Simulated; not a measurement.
# Au: a listed cell, distorted in several ways

Aim: see how energy, forces, stress and gap of Au answer to further strains and shifts. Nothing is relaxed unless a step says so.

The COD cell was measured well above room temperature, so it is larger than a cold one.

Program: an electronic-structure code. Level of theory: DFT PBEsol, scalar-relativistic, plane waves, PAW. These are calculated values, not measurements.

1 further run of the same task is left out (set aside as unsound or not needed).

## (1) Starting point

It takes space group Fm-3m (No. 225, cubic). The conventional cell has a = 4.091 Å, b = 4.091 Å, c = 4.091 Å, α = 90.00°, β = 90.00°, γ = 90.00°. Au (site symmetry m-3m) has 12 Au at 2.89 Å as nearest neighbours.

Structure file:

```cif
data_structure
_symmetry_space_group_name_H-M 'P 1'
_symmetry_Int_Tables_number 1
_cell_length_a 2.8928
_cell_length_b 2.8928
_cell_length_c 2.8928
_cell_angle_alpha 60.000
_cell_angle_beta 60.000
_cell_angle_gamma 60.000
_cell_volume 17.12
loop_
_atom_site_label
_atom_site_type_symbol
_atom_site_fract_x
_atom_site_fract_y
_atom_site_fract_z
_atom_site_occupancy
Au1 Au 0.00000 0.00000 0.00000 1
```

The structure comes from the Crystallography Open Database.

## (2) A distortion of lower symmetry

The change: strain xx, yy, zz, yz, xz, xy = +2.4, +2.4, +2.4, +2.0, -2.0, -2.0 %.

File input.yaml:

```yaml
crystal:
  lattice:
    - [-0.08182, 2.1363202, 2.1363202]
    - [2.0545002, 0.0, 2.0545002]
    - [2.0545002, 2.0545002, 0.0]
  atoms:
    - { symbol: Au, position: [0.0, 0.0, 0.0] }
basis:
  ecutwfc: 420
kpoints:
  mp_grid: { grid: [16, 15, 15] }
hamiltonian:
  xc: pbesol
scf:
  occupations: { method: gaussian, width: 0.1 }
output:
  forces: true
  stress: true
  eigenvalues: true
```

Started as:

```console
> dft run input.yaml --threads 1 --pin off --max-ram 1331MiB --backend cpu --events-out ev --progress --plain --runs-dir out
```

The program printed, cut to the lines that bear on the results:

```text
Warning: crystal.symmetry: narrowed to the stabiliser of the k-point mesh — unitary ops 12 → 4; excluded 8 operations that carry a point of the 16×15×15 mesh (shift [0, 0, 0]) off the mesh (the run samples exactly the mesh kpoints.mp_grid names, as under crystal.symmetry.detect: false, [...]
Warning: RAYON_NUM_THREADS=1 ignored (pool sized by the plan → 1); use --threads N
[...]
Pseudopotentials: kind: paw
Pseudopotential: Au, paw, valence charge 19, recommended cutoff 420 eV (normal), Au.paw
Functional definition: PBEsol
[...]
Crystal: 1 atoms, lattice volume = 18.380 Å³
Basis set: ecut = 420 eV, 339 PW (Γ), exchange–correlation on 48×40×40 points (8 copies of the dense FFT grid, shifted against one another)
Bands: 14, of which v1, the nominal top of the filled ones, is band 10 counted from 1 (9 counted from 0)
Symmetry: 4 space group operations
k-points: 968 of 3600
[...]
SCF iter   1: F=—  HF=-13007.050521 eV  |F-HF|=—  |Δ(HF+E_count)|=         —  Δρ=6.22e-3  dr2=6.92e-3  ethr=1.77e-3  ⟨swp⟩=4.7  Hψ=67851  notcnv=0
[...]
SCF iter   6: F=-13007.048644 eV  HF=-13007.048644 eV  |F-HF|=1.82e-12  |Δ(HF+E_count)|=  2.24e-10  Δρ=8.14e-7  dr2=4.81e-11  ethr=1.17e-11  ⟨swp⟩=2.4  Hψ=45912  notcnv=0
[...]
SCF converged after 6 iterations
Free energy (F): -13007.048644 eV
[...]
E sigma→0 (E₀):  -13007.048130 eV
Entropy (-TS):   -0.001027 eV (-1.027 meV/atom)
Fermi energy:    18.399468 eV
[...]
--- Forces (eV/Å), atoms counted from 1 ---
  atom   1  Au     0.00000000     0.00000000     0.00000000
[...]
--- Stress (GPa, compression-positive) ---
      -10.079624       0.666047       0.666047
        0.666047     -10.265063      -0.757345
        0.666047      -0.757345     -10.265063
  P = ⅓ Tr σ = -10.2033 GPa (-102.033 kbar)
--- Band table (eV; the first three rows and the last of 968) ---
  k-point 0: bands = ["-86.7957", "-38.1171", "-38.1169", "-38.1073", "9.2706", "13.8372", "14.2517", "14.2521", "15.5281", "15.5283", "32.7427", "35.4538", "37.1450", "37.1453"]
[...]
```

It took 25 s on 1 thread of an x86-64 CPU, shared host; peak memory 0.51 GiB.

## (3) A distortion that keeps the symmetry

Against the listed cell: strain xx, yy, zz, yz, xz, xy = +1.1, +1.1, +1.1, +0.0, +0.0, +0.0 %.

File input.yaml:

```yaml
crystal:
  lattice:
    - [0.0, 2.067489125, 2.067489125]
    - [2.067489125, 0.0, 2.067489125]
    - [2.067489125, 2.067489125, 0.0]
  atoms:
    - { symbol: Au, position: [0.0, 0.0, 0.0] }
basis:
  ecutwfc: 420
kpoints:
  mp_grid: { grid: [18, 18, 18] }
hamiltonian:
  xc: pbesol
scf:
  occupations: { method: gaussian, width: 0.1 }
output:
  forces: true
  stress: true
  eigenvalues: true
```

Started as:

```console
> dft run input.yaml --threads 1 --pin off --max-ram 1331MiB --backend cpu --events-out ev --progress --plain --runs-dir out
```

The program printed, cut to the lines that bear on the results:

```text
Warning: RAYON_NUM_THREADS=1 ignored (pool sized by the plan → 1); use --threads N
[...]
[... 3 set-up lines as earlier in the session ...]
[...]
Crystal: 1 atoms, lattice volume = 17.675 Å³
Basis set: ecut = 420 eV, 331 PW (Γ), exchange–correlation on 40×40×40 points (8 copies of the dense FFT grid, shifted against one another)
Bands: 14, of which v1, the nominal top of the filled ones, is band 10 counted from 1 (9 counted from 0)
Symmetry: 48 space group operations
Space group: Fm-3m (ITA 225), of the structure as read, at distance tolerance 2.6e-5 Å
k-points: 195 of 5832
[...]
SCF iter   1: F=—  HF=-13007.089963 eV  |F-HF|=—  |Δ(HF+E_count)|=         —  Δρ=6.21e-3  dr2=6.41e-3  ethr=1.77e-3  ⟨swp⟩=4.7  Hψ=13741  notcnv=0
[...]
SCF iter   6: F=-13007.088171 eV  HF=-13007.088171 eV  |F-HF|=6.73e-11  |Δ(HF+E_count)|=  1.98e-10  Δρ=7.03e-7  dr2=7.67e-11  ethr=6.84e-12  ⟨swp⟩=2.2  Hψ=8920  notcnv=0
[...]
SCF converged after 6 iterations
Free energy (F): -13007.088171 eV
[...]
E sigma→0 (E₀):  -13007.087496 eV
Entropy (-TS):   -0.001351 eV (-1.351 meV/atom)
Fermi energy:    19.412968 eV
[...]
--- Forces (eV/Å), atoms counted from 1 ---
  atom   1  Au    -0.00000000    -0.00000000     0.00000000
[...]
--- Stress (GPa, compression-positive) ---
       -5.892043       0.000000       0.000000
        0.000000      -5.892043      -0.000000
       -0.000000      -0.000000      -5.892043
  P = ⅓ Tr σ = -5.8920 GPa (-58.920 kbar)
--- Band table (eV; the first three rows and the last of 195) ---
  k-point 0: bands = ["-85.9015", "-37.2109", "-37.2109", "-37.2109", "9.9046", "14.9707", "14.9707", "14.9707", "16.4109", "16.4109", "33.9158", "37.7076", "37.7076", "37.7076"]
[...]
```

Run time: 5.3 s. Hardware: 1 thread of an x86-64 CPU, shared host; peak memory 0.33 GiB.

## (4) All points side by side

| step | case | energy (meV/atom) | pressure (GPa) | largest force (eV/Å) | gap on the mesh (eV) |
| --- | --- | --- | --- | --- | --- |
| 2 | a distortion of lower symmetry | +0.0 | -10.2 | 0.00 | 0.00 |
| 3 | a distortion that keeps the symmetry | -39.4* | -5.9 | 0.00 | 0.00 |

Energies are counted from step 2, with the smearing taken to zero; a star marks another k mesh, which can shift energies by itself, so starred rows don't rank against the others. A gap of 0.00 means none on the mesh at this level.

What this shows: The distorted cells of the listed formula and level show no gap on the mesh. Spin-orbit coupling is left out for Au.
